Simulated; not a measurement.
**ZrO2: a line through an energy map**

How does the energy of ZrO₂ (Pca2_1, No. 29; 12 atoms in the cell) vary with volume per atom, at stretch along c over the lengths across it = 1.062?

Computed with an electronic-structure code (DFT PBE, scalar-relativistic, plane waves, PAW, unless a step's input says otherwise).

16 further runs of the same task are left out: 16 set aside as unsound or not needed.

### Step 1. The starting structure

The structure is orthorhombic, space group Pca2_1 (No. 29). Conventional cell: a = 5.325 Å, b = 5.098 Å, c = 5.128 Å, α = 90.00°, β = 90.00°, γ = 90.00°. Around Zr (site symmetry 1) lie 7 O at 2.04 to 2.30 Å. O (site symmetry 1) has 3 Zr at 2.04 to 2.18 Å as nearest neighbours. O (site symmetry 1) is surrounded by 4 Zr at 2.14 to 2.30 Å.

Coordinates:

```
CELL_PARAMETERS angstrom
5.32460 0.00000 0.00000
0.00000 5.09812 0.00000
0.00000 0.00000 5.12806
ATOMIC_POSITIONS crystal
Zr 0.96952 0.73434 0.75000
Zr 0.03048 0.26566 0.25000
Zr 0.46952 0.26566 0.75000
Zr 0.53048 0.73434 0.25000
O 0.63569 0.93524 0.89566
O 0.36431 0.06476 0.39566
O 0.13569 0.06476 0.89566
O 0.86431 0.93524 0.39566
O 0.77442 0.46561 0.99835
O 0.22558 0.53439 0.49835
O 0.27442 0.53439 0.99835
O 0.72558 0.46561 0.49835
```

This cell was relaxed beforehand with the same method: volume 11.60 Å³/atom, gap on the mesh 3.87 eV.

### Step 2. Plan of the line

The energy is mapped over volume and the cell's shape.

First coordinate, volume per atom: 7 values from 10.67 to 12.53 Å³. Second coordinate, stretch along c over the lengths across it, relative to the relaxed cell: 7 values from 0.834 to 1.200.

Nothing else is relaxed (fractional coordinates fixed). Energies count from the relaxed crystal. Points are written as (first, second).

### Step 3. Point (10.67 Å³, 1.062)

input.yaml

```yaml
crystal:
  lattice:
    - [5.0750007413, 0.0, 0.0]
    - [0.0, 4.8591406526, 0.0]
    - [0.0, 0.0, 5.1931573569]
  atoms:
    - { symbol: Zr, position: [0.969524211, 0.734337375, 0.7499957193] }
    - { symbol: Zr, position: [0.030475789, 0.265662625, 0.2499957193] }
    - { symbol: Zr, position: [0.469524211, 0.265662625, 0.7499957193] }
    - { symbol: Zr, position: [0.530475789, 0.734337375, 0.2499957193] }
    - { symbol: O, position: [0.6356908384, 0.9352386864, 0.8956550838] }
    - { symbol: O, position: [0.3643091616, 0.0647613136, 0.3956550838] }
    - { symbol: O, position: [0.1356908384, 0.0647613136, 0.8956550838] }
    - { symbol: O, position: [0.8643091616, 0.9352386864, 0.3956550838] }
    - { symbol: O, position: [0.7744214144, 0.4656128664, 0.9983491968] }
    - { symbol: O, position: [0.2255785856, 0.5343871336, 0.4983491968] }
    - { symbol: O, position: [0.2744214144, 0.5343871336, 0.9983491968] }
    - { symbol: O, position: [0.7255785856, 0.4656128664, 0.4983491968] }
basis:
  ecutwfc: 520.0
kpoints:
  mp_grid: { grid: [6, 6, 6] }
hamiltonian:
  xc: pbe
  pseudopotentials: { kind: paw, paw: { folder: soft_1 } }
scf:
  occupations: { method: gaussian, width: 0.05 }
output:
  forces: true
  stress: true
  eigenvalues: true
  write_density: true
  write_potential: true
  elf: true
  volumetric_format: npy
```

Started as:

```bash
dft run input.yaml --threads 4 --pin off --max-ram 8192MiB --backend cpu --events-out ev --progress --plain --runs-dir out
```

Output:

```text
Warning: RAYON_NUM_THREADS=4 ignored (pool sized by the plan → 4); use --threads N
Engine: dft, aarch64-unknown-linux-gnu
Pseudopotentials: kind: paw
Pseudopotential: Zr, paw, valence charge 12, recommended cutoff 420 eV (normal), <dir>
Pseudopotential: O, paw, valence charge 6, recommended cutoff 420 eV (normal), <dir>
Functional definition: PBE
  parameter kappa = 0.804
  parameter beta = 0.06672455060314922
  exchange = pbe_x(kappa = kappa, mu = beta*pi^2/3)
  correlation = pbe_c(beta = beta)
Crystal: 12 atoms, lattice volume = 128.064 Å³
Basis set: ecut = 520 eV, 3431 PW (Γ), exchange–correlation on 80×80×80 points (8 copies of the dense FFT grid, shifted against one another)
Bands: 60, of which v1, the nominal top of the filled ones, is band 48 counted from 1 (47 counted from 0)
Symmetry: 4 space group operations
Space group: Pca21 (ITA 29), of the structure as read, at distance tolerance 5.0e-5 Å
k-points: 64 of 216 (time reversal used)
Non-local potential: Zr, projectors of the file, l = 0: 3, l = 1: 2, l = 2: 2, l = 3: 1
Non-local potential: O, projectors of the file, l = 0: 2, l = 1: 2, l = 2: 1
PAW form: soft (Blöchl's): semilocal exchange-correlation on the pseudo side does not see the compensation charge
PAW one-centre angular grid: Zr, 590 points (default); XC on 64 Gauss nodes
PAW one-centre angular grid: O, 110 points (default); XC on 64 Gauss nodes
Initial density: superposition of atomic densities (chi_scale 0.1, normalization cell, long waves kept (reshape's long-wave potential 0.00 eV rms))
Initial wavefunctions: pseudopotential atomic-orbital guess
Functional: x = pbe(κ = 0.804, μ = 0.2195149727645171), c = pbe(β = 0.06672455060314922)
SCF iter   1: F=—  HF=-21295.611864 eV  |F-HF|=—  |Δ(HF+E_count)|=         —  Δρ=6.64e-2  dr2=5.21e0  ethr=3.10e-3  ⟨swp⟩=6.2  Hψ=14706  notcnv=0
preconditioner: auto → Resta (q_TF=auto, 2.600 Å⁻¹)  ε∞=4.2  [insulator: Δε(μ)=4.184 eV  Ē_g=17.249 eV  σ=0.050 eV  W_gap=1.00  n_scr=32 (ndim 8)  ℏωp=30.8 eV  f_vac=0.000  D(μ)=0.00/eV (n_scr^D=0)  ε∞_Penn≈4.2]
SCF iter   2: F=—  HF=-21294.998678 eV  |F-HF|=—  |Δ(HF+E_count)|=   6.13e-1  Δρ=3.58e-2  dr2=1.22e0  ethr=3.10e-3  ⟨swp⟩=2.0  Hψ=6630  notcnv=0  defer=338
SCF iter   3: F=—  HF=-21294.955844 eV  |F-HF|=—  |Δ(HF+E_count)|=   4.28e-2  Δρ=1.51e-2  dr2=3.35e-1  ethr=1.27e-3  ⟨swp⟩=2.0  Hψ=5401  notcnv=0  defer=338
SCF iter   4: F=—  HF=-21294.940693 eV  |F-HF|=—  |Δ(HF+E_count)|=   1.52e-2  Δρ=3.45e-3  dr2=1.13e-2  ethr=3.49e-4  ⟨swp⟩=2.0  Hψ=6046  notcnv=0  defer=338
SCF iter   5: F=—  HF=-21294.950808 eV  |F-HF|=—  |Δ(HF+E_count)|=   1.01e-2  Δρ=1.27e-3  dr2=1.66e-3  ethr=1.17e-5  ⟨swp⟩=2.0  Hψ=5527  notcnv=0  defer=338
SCF iter   6: F=—  HF=-21294.950888 eV  |F-HF|=—  |Δ(HF+E_count)|=   7.98e-5  Δρ=5.08e-4  dr2=2.61e-4  ethr=1.73e-6  ⟨swp⟩=2.0  Hψ=5623  notcnv=0  defer=338
SCF iter   7: F=—  HF=-21294.951020 eV  |F-HF|=—  |Δ(HF+E_count)|=   1.32e-4  Δρ=1.17e-4  dr2=1.39e-5  ethr=2.72e-7  ⟨swp⟩=2.0  Hψ=5149  notcnv=0  defer=338
SCF iter   8: F=—  HF=-21294.951020 eV  |F-HF|=—  |Δ(HF+E_count)|=   1.79e-7  Δρ=1.96e-5  dr2=4.37e-7  ethr=1.44e-8  ⟨swp⟩=2.2  Hψ=5897  notcnv=0  defer=338
SCF iter   9: F=-21294.951021 eV  HF=-21294.951021 eV  |F-HF|=1.04e-8  |Δ(HF+E_count)|=   6.30e-7  Δρ=2.92e-6  dr2=1.01e-8  ethr=1.04e-10  ⟨swp⟩=17.2  Hψ=29053  notcnv=0
SCF 1 converged in 9 iterations: F = -21294.951021 eV  dr2 = 1.01e-8
SCF converged after 9 iterations
Free energy (F): -21294.951021 eV
Harris-Foulkes:  -21294.951021 eV  (|F-HF|=1.04e-8)
Internal energy: -21294.951021 eV  (E = F + TS)
E sigma→0 (E₀):  -21294.951021 eV
Fermi energy:    14.110111 eV
--- Per-component energies (eV) ---
  E_band       = -214.040932
  E_kinetic    = 2647.478568
  E_local      = -4457.459891  (includes V_loc(G=0)·N_el)
  E_nonlocal   = 710.133863
  E_hartree    = 1546.737586
  E_xc         = -1206.192118
  E_vxc        = -1481.526419  (∫ρ·V_xc dr)
  E_paw        = -13158.855947  (= ΣΔE_a)
  E_vpaw       = -726.143563  (= ΣTr[D̂ρ^β])
  E_aug_tail   = 0.001685  (compensation charges beyond the density's cutoff)
  E_ewald      = -7376.794767
  E_smearing   = -0.000000  (= −TS)
  E_closure    = 0.000000  (closes the sum)
  Σ components = -21294.951021   (vs F -21294.951021, Δ=0.00e0)
--- Forces (eV/Å), atoms counted from 1 ---
  atom   1  Zr     0.15128273    -0.56340937    -0.11267008
  atom   2  Zr    -0.15128273     0.56340937    -0.11267008
  atom   3  Zr     0.15128273     0.56340937    -0.11267008
  atom   4  Zr    -0.15128273    -0.56340937    -0.11267008
  atom   5  O      0.03259316    -0.24940381     0.16583666
  atom   6  O     -0.03259316     0.24940381     0.16583666
  atom   7  O      0.03259316     0.24940381     0.16583666
  atom   8  O     -0.03259316    -0.24940381     0.16583666
  atom   9  O     -0.28038177    -0.39254943    -0.05317590
  atom  10  O      0.28038177     0.39254943    -0.05317590
  atom  11  O     -0.28038177     0.39254943    -0.05317590
  atom  12  O      0.28038177    -0.39254943    -0.05317590
  max |Σ_I F_I| component: 3.73e-5 eV/Å
--- Stress (GPa, compression-positive) ---
       29.147951       0.000000       0.000000
        0.000000      30.574710       0.000000
        0.000000       0.000000      10.552332
  P = ⅓ Tr σ = 23.4250 GPa (234.250 kbar)
--- Band table (eV; the first three rows and the last of 64) ---
  k-point 0: bands = ["-35.1714", "-35.0925", "-35.0854", "-35.0826", "-14.0311", "-14.0235", "-13.9796", "-13.5005", "-13.3936", "-13.3343", "-13.3152", "-13.2415", "-13.2335", "-13.1059", "-13.0625", "-13.0421", "-5.8638", "-4.5669", "-4.5636", "-4.5252", "-3.7119", "-3.6298", "-3.4721", "-3.1921", "6.5556", "6.7927", "6.8152", "7.2065", "7.4158", "7.6242", "8.9872", "9.0661", "9.1691", "9.3076", "9.4327", "9.8019", "10.0641", "10.0712", "10.2770", "10.3788", "10.5892", "10.7168", "10.8033", "10.9294", "11.2939", "11.9480", "12.0872", "12.1021", "16.5442", "17.0311", "17.1708", "17.4847", "17.4875", "17.5339", "17.8152", "18.0436", "18.6026", "18.7033", "18.7444", "19.0332"]
  k-point 1: bands = ["-35.1662", "-35.0978", "-35.0852", "-35.0827", "-13.9893", "-13.9829", "-13.9542", "-13.5418", "-13.4314", "-13.3259", "-13.3242", "-13.2404", "-13.2112", "-13.1180", "-13.1054", "-13.0745", "-5.7239", "-4.5553", "-4.5206", "-4.5190", "-3.7327", "-3.6915", "-3.4865", "-3.2677", "6.6799", "6.7336", "6.9734", "7.2679", "7.4967", "7.9023", "8.7944", "8.8222", "8.9587", "9.3132", "9.3332", "9.7357", "9.9013", "10.0465", "10.2942", "10.3873", "10.3923", "10.5887", "10.9988", "11.1860", "11.3322", "11.9172", "12.0464", "12.0642", "16.4961", "17.0344", "17.2143", "17.4344", "17.6135", "17.6321", "17.7125", "17.8146", "18.7405", "18.9533", "18.9799", "19.0971"]
  k-point 2: bands = ["-35.1518", "-35.1123", "-35.0846", "-35.0832", "-13.8974", "-13.8818", "-13.8589", "-13.6482", "-13.5200", "-13.3296", "-13.3127", "-13.3068", "-13.1905", "-13.1710", "-13.1481", "-13.1053", "-5.3523", "-4.5354", "-4.5235", "-4.5136", "-3.8778", "-3.6414", "-3.5262", "-3.4715", "6.7522", "6.9653", "7.4340", "7.4441", "7.7787", "8.2565", "8.3150", "8.3772", "8.5271", "9.1553", "9.2883", "9.4148", "9.7862", "9.9908", "10.0377", "10.2084", "10.3182", "10.5923", "11.2613", "11.4006", "11.5516", "11.8716", "11.9714", "11.9852", "16.4178", "16.8259", "17.0914", "17.3216", "17.7988", "17.8147", "17.8250", "17.8448", "18.9986", "19.1029", "19.1238", "19.1767"]
  k-point 63: bands = ["-35.1078", "-35.1078", "-35.1078", "-35.1078", "-13.9875", "-13.9875", "-13.9875", "-13.9875", "-13.2127", "-13.2127", "-13.2127", "-13.2127", "-13.1317", "-13.1317", "-13.1317", "-13.1317", "-4.9128", "-4.9128", "-4.9128", "-4.9128", "-3.4517", "-3.4517", "-3.4517", "-3.4517", "7.7694", "7.7694", "7.7694", "7.7694", "8.0503", "8.0503", "8.0503", "8.0503", "9.2539", "9.2539", "9.2539", "9.2539", "9.9956", "9.9956", "9.9956", "9.9956", "10.6743", "10.6743", "10.6743", "10.6743", "11.2210", "11.2210", "11.2210", "11.2210", "16.3985", "16.3985", "16.3985", "16.3985", "17.6099", "17.6099", "17.6099", "17.6099", "18.6093", "18.6093", "18.6093", "18.6093"]
```

Wall time 42 s (4 threads of Arm Neoverse N1, shared host); peak memory 0.79 GiB.

Density in a lattice plane of the grid's cell (edges 5.08 and 5.19 Å, at 0.065 of the third edge), which holds O.

Ten even steps from '0' (0.07 e/Å³) to '9' (7.83 e/Å³):
```
125764100000001110000000
137995210000011221000000
136874200000011111000000
012332100000011100000000
000110000000000000000000
000000000000000000000000
000000000000000000000000
000000000000000000000000
000000000000000000000000
000000012221000000000000
000000146752100000001110
000001259973100000012211
000000247863100000011111
000000123321000000000111
000000001100000000000000
000000000000000000000000
000000000000000000000000
000000000000000000000000
000000000000000000000000
012221000000000000000000
```
Columns run along the first of these edges and rows up along the second, over one cell in 24 and 20 even steps from the bottom left corner. Atoms in the plane (fractional): O at (0.36, 0.40), O at (0.14, 0.90).

ELF in the same plane.

Values, 12 rows by 12 columns:
```
0.80 0.62 0.49 0.81 0.37 0.08 0.42 0.76 0.81 0.68 0.16 0.23
0.78 0.74 0.67 0.78 0.25 0.13 0.28 0.59 0.75 0.65 0.16 0.22
0.53 0.74 0.74 0.50 0.12 0.24 0.28 0.26 0.42 0.37 0.09 0.11
0.10 0.24 0.23 0.10 0.07 0.16 0.19 0.09 0.08 0.07 0.05 0.05
0.12 0.05 0.08 0.29 0.46 0.35 0.14 0.04 0.03 0.14 0.33 0.31
0.42 0.07 0.30 0.76 0.81 0.81 0.68 0.14 0.10 0.50 0.72 0.71
0.42 0.08 0.37 0.81 0.49 0.62 0.80 0.23 0.16 0.68 0.81 0.76
0.28 0.13 0.25 0.78 0.67 0.74 0.78 0.22 0.16 0.65 0.75 0.59
0.28 0.24 0.12 0.50 0.74 0.74 0.53 0.11 0.09 0.37 0.42 0.26
0.19 0.16 0.07 0.10 0.23 0.24 0.10 0.05 0.05 0.07 0.08 0.09
0.14 0.35 0.46 0.29 0.08 0.05 0.12 0.31 0.33 0.14 0.03 0.04
0.68 0.81 0.81 0.76 0.30 0.07 0.42 0.71 0.72 0.50 0.10 0.14
```
Columns run along the first of these edges and rows up along the second, over one cell in 12 and 12 even steps from the bottom left corner. Atoms in the plane (fractional): O at (0.36, 0.40), O at (0.14, 0.90).

Both are smooth fields of the valence electrons: close to the nuclei they are not physical.

Outside the cores ELF peaks at 0.83 in the shell around O, 0.6 Å from O.

That is 88 meV/atom from the zero.

### Step 4. Point (10.98 Å³, 1.062)

input.yaml, as its differences from that of step 3:

```diff
@@ -2,5 +2,5 @@
   lattice:
-    - [5.0750007413, 0.0, 0.0]
-    - [0.0, 4.8591406526, 0.0]
-    - [0.0, 0.0, 5.1931573569]
+    - [5.123671973, 0.0, 0.0]
+    - [0.0, 4.9057417021, 0.0]
+    - [0.0, 0.0, 5.2429617565]
   atoms:
```

Started as:

```bash
dft run input.yaml --threads 4 --pin off --max-ram 8192MiB --backend cpu --events-out ev --progress --plain --runs-dir out
```

Output, shortened:

```text
[...]
SCF converged after 9 iterations
Free energy (F): -21295.391358 eV
[...]
E sigma→0 (E₀):  -21295.391358 eV
Fermi energy:    13.600479 eV
[...]
--- Forces (eV/Å), atoms counted from 1 ---
  atom   1  Zr     0.09547511    -0.44431482    -0.08118704
  atom   2  Zr    -0.09547511     0.44431482    -0.08118704
  atom   3  Zr     0.09547511     0.44431482    -0.08118704
  atom   4  Zr    -0.09547511    -0.44431482    -0.08118704
  atom   5  O      0.03032280    -0.15020572     0.10894815
  atom   6  O     -0.03032280     0.15020572     0.10894815
  atom   7  O      0.03032280     0.15020572     0.10894815
  atom   8  O     -0.03032280    -0.15020572     0.10894815
[...]
--- Stress (GPa, compression-positive) ---
       20.380165       0.000000       0.000000
        0.000000      21.139932       0.000000
        0.000000       0.000000       2.604078
  P = ⅓ Tr σ = 14.7081 GPa (147.081 kbar)
--- Band table (eV; the first three rows and the last of 64) ---
[...]
```

Wall time 43 s (4 threads of Arm Neoverse N1, shared host); peak memory 0.8 GiB.

Density in a lattice plane of the grid's cell (edges 5.12 and 5.24 Å, at 0.065 of the third edge), which holds O.

Ten even steps from ' ' (0.07 e/Å³) to '@' (7.92 e/Å³):
```
..::++##**==..              ......              
..--##@@@@++::..          ....::....            
..--**####==::            ..........            
  ..::----::..              ....                
      ....                                      
                                                
                                                
                                                
                                                
              ..::::::..                        
            ..==**##++::..              ......  
          ..::++@@@@##--..            ....::....
            ::==####++--..            ..........
            ..::----::..                  ....  
                  ..                            
                                                
                                                
                                                
                                                
  ..::::::..                                    
```
Columns run along the first of these edges and rows up along the second, over one cell in 24 and 20 even steps from the bottom left corner. Atoms in the plane (fractional): O at (0.36, 0.40), O at (0.14, 0.90).

ELF in the same plane.

Values, 12 rows by 12 columns:
```
0.80 0.63 0.50 0.81 0.37 0.08 0.42 0.76 0.81 0.67 0.16 0.23
0.78 0.75 0.68 0.78 0.25 0.13 0.28 0.59 0.75 0.65 0.16 0.21
0.53 0.75 0.75 0.50 0.11 0.24 0.27 0.26 0.42 0.36 0.09 0.11
0.08 0.22 0.20 0.08 0.06 0.14 0.19 0.08 0.07 0.06 0.05 0.05
0.12 0.04 0.08 0.28 0.45 0.35 0.15 0.04 0.03 0.14 0.32 0.30
0.41 0.07 0.29 0.74 0.80 0.80 0.66 0.14 0.10 0.49 0.71 0.70
0.42 0.08 0.37 0.81 0.49 0.62 0.80 0.23 0.16 0.67 0.81 0.76
0.28 0.12 0.25 0.79 0.69 0.75 0.79 0.22 0.16 0.65 0.76 0.60
0.27 0.24 0.11 0.50 0.74 0.74 0.53 0.11 0.09 0.37 0.42 0.26
0.18 0.15 0.07 0.10 0.23 0.24 0.10 0.05 0.05 0.07 0.08 0.09
0.15 0.36 0.46 0.29 0.08 0.04 0.12 0.31 0.32 0.14 0.03 0.04
0.68 0.81 0.81 0.75 0.29 0.07 0.42 0.71 0.72 0.49 0.10 0.14
```
Columns run along the first of these edges and rows up along the second, over one cell in 12 and 12 even steps from the bottom left corner. Atoms in the plane (fractional): O at (0.36, 0.40), O at (0.14, 0.90).

Both are smooth fields of the valence electrons: close to the nuclei they are not physical.

Outside the cores ELF peaks at 0.83 in the shell around O, 0.6 Å from O.

That is 52 meV/atom from the zero.

### Step 5. Point (11.29 Å³, 1.062)

input.yaml, as its differences from that of step 4:

```diff
@@ -2,5 +2,5 @@
   lattice:
-    - [5.123671973, 0.0, 0.0]
-    - [0.0, 4.9057417021, 0.0]
-    - [0.0, 0.0, 5.2429617565]
+    - [5.1712830196, 0.0, 0.0]
+    - [0.0, 4.9513276604, 0.0]
+    - [0.0, 0.0, 5.2916812877]
   atoms:
@@ -31,5 +31 @@
   eigenvalues: true
-  write_density: true
-  write_potential: true
-  elf: true
-  volumetric_format: npy
```

Started as:

```bash
dft run input.yaml --threads 4 --pin off --max-ram 8192MiB --backend cpu --events-out ev --progress --plain --runs-dir out
```

Output, shortened:

```text
Warning: RAYON_NUM_THREADS=4 ignored (pool sized by the plan → 4); use --threads N
[...]
[... 4 set-up lines as earlier in the session ...]
[...]
Crystal: 12 atoms, lattice volume = 135.492 Å³
Basis set: ecut = 520 eV, 3671 PW (Γ), exchange–correlation on 80×80×80 points (8 copies of the dense FFT grid, shifted against one another)
Bands: 60, of which v1, the nominal top of the filled ones, is band 48 counted from 1 (47 counted from 0)
[... 1 set-up line as earlier in the session ...]
Space group: Pca21 (ITA 29), of the structure as read, at distance tolerance 5.1e-5 Å
k-points: 64 of 216 (time reversal used)
[...]
SCF iter   1: F=—  HF=-21296.026440 eV  |F-HF|=—  |Δ(HF+E_count)|=         —  Δρ=5.93e-2  dr2=4.42e0  ethr=3.10e-3  ⟨swp⟩=6.0  Hψ=14679  notcnv=0
[...]
SCF iter   9: F=-21295.642299 eV  HF=-21295.642299 eV  |F-HF|=1.05e-8  |Δ(HF+E_count)|=   6.60e-7  Δρ=2.89e-6  dr2=1.02e-8  ethr=1.04e-10  ⟨swp⟩=12.1  Hψ=16924  notcnv=0
[...]
SCF converged after 9 iterations
Free energy (F): -21295.642299 eV
[...]
E sigma→0 (E₀):  -21295.642299 eV
Fermi energy:    13.123193 eV
[...]
--- Forces (eV/Å), atoms counted from 1 ---
  atom   1  Zr     0.04647238    -0.33519497    -0.05149410
  atom   2  Zr    -0.04647238     0.33519497    -0.05149410
  atom   3  Zr     0.04647238     0.33519497    -0.05149410
  atom   4  Zr    -0.04647238    -0.33519497    -0.05149410
  atom   5  O      0.02767736    -0.06004195     0.05720643
  atom   6  O     -0.02767736     0.06004195     0.05720643
  atom   7  O      0.02767736     0.06004195     0.05720643
  atom   8  O     -0.02767736    -0.06004195     0.05720643
[...]
--- Stress (GPa, compression-positive) ---
       12.764884       0.000000       0.000000
        0.000000      12.940229       0.000000
        0.000000       0.000000      -4.246764
  P = ⅓ Tr σ = 7.1528 GPa (71.528 kbar)
--- Band table (eV; the first three rows and the last of 64) ---
[...]
```

Run time: 33 s. Hardware: 4 threads of Arm Neoverse N1, shared host; peak memory 0.79 GiB.

Energy on the map's scale: 31 meV/atom.

### Step 6. Changed: symmetry.detect false, mp_grid.grid [8, 8, 8], ecutwfc left out

input.yaml, as its differences from that of step 5:

```diff
@@ -18,6 +18,5 @@
     - { symbol: O, position: [0.7255785856, 0.4656128664, 0.4983491968] }
-basis:
-  ecutwfc: 520.0
+  symmetry: { detect: false }
 kpoints:
-  mp_grid: { grid: [6, 6, 6] }
+  mp_grid: { grid: [8, 8, 8] }
 hamiltonian:
@@ -29,3 +28,3 @@
   forces: true
+  eigenvalues: true
   stress: true
-  eigenvalues: true
```

Started as:

```bash
dft run input.yaml --threads 4 --pin off --max-ram 8192MiB --backend cpu --events-out ev --progress --plain --runs-dir out
```

Output, shortened:

```text
Warning: RAYON_NUM_THREADS=4 ignored (pool sized by the plan → 4); use --threads N
[...]
[... 4 set-up lines as earlier in the session ...]
[...]
Crystal: 12 atoms, lattice volume = 135.492 Å³
Basis set: ecut = 420 eV, 2649 PW (Γ), exchange–correlation on 72×72×72 points (8 copies of the dense FFT grid, shifted against one another)
Bands: 60, of which v1, the nominal top of the filled ones, is band 48 counted from 1 (47 counted from 0)
Symmetry: 1 space group operations
k-points: 260 of 512 (time reversal used)
[...]
SCF iter   1: F=—  HF=-21296.007959 eV  |F-HF|=—  |Δ(HF+E_count)|=         —  Δρ=5.93e-2  dr2=4.41e0  ethr=3.10e-3  ⟨swp⟩=5.5  Hψ=59582  notcnv=0
[...]
SCF iter   9: F=-21295.618487 eV  HF=-21295.618487 eV  |F-HF|=9.10e-9  |Δ(HF+E_count)|=   6.56e-7  Δρ=2.87e-6  dr2=1.02e-8  ethr=1.04e-10  ⟨swp⟩=11.7  Hψ=67432  notcnv=0
[...]
SCF converged after 9 iterations
Free energy (F): -21295.618487 eV
[...]
E sigma→0 (E₀):  -21295.618487 eV
Fermi energy:    13.122897 eV
[...]
--- Forces (eV/Å), atoms counted from 1 ---
  atom   1  Zr     0.04659992    -0.33451686    -0.05114894
  atom   2  Zr    -0.04660248     0.33452355    -0.05116838
  atom   3  Zr     0.04660244     0.33451650    -0.05114763
  atom   4  Zr    -0.04660282    -0.33452145    -0.05117165
  atom   5  O      0.02768973    -0.06001021     0.05676655
  atom   6  O     -0.02768738     0.06000459     0.05676358
  atom   7  O      0.02768860     0.06000825     0.05676513
  atom   8  O     -0.02768825    -0.06000550     0.05676390
[...]
--- Stress (GPa, compression-positive) ---
       12.769732       0.000004       0.000009
        0.000004      12.936397       0.000002
        0.000009       0.000002      -4.245745
  P = ⅓ Tr σ = 7.1535 GPa (71.535 kbar)
--- Band table (eV; the first three rows and the last of 260) ---
[...]
```

Wall time 100 s (4 threads of Arm Neoverse N1, shared host); peak memory 1.5 GiB.

```csv
run,ending,energy change,pressure (GPa),gap (eV),force (eV/Å),cycles,time
step 5,converged,0,7.2,3.83,0.34,9,33 s
variant,converged,+2.0 meV/atom,7.2,3.83,0.34,9,100 s
```

Changing the use of symmetry, k-point mesh and cutoff moves the energy by +2.0 meV/atom. More than one kind of setting changed, and this run alone doesn't tell their shares apart. Cost: 100 s against 33 s.

(Part 1 of 2 ends here.)
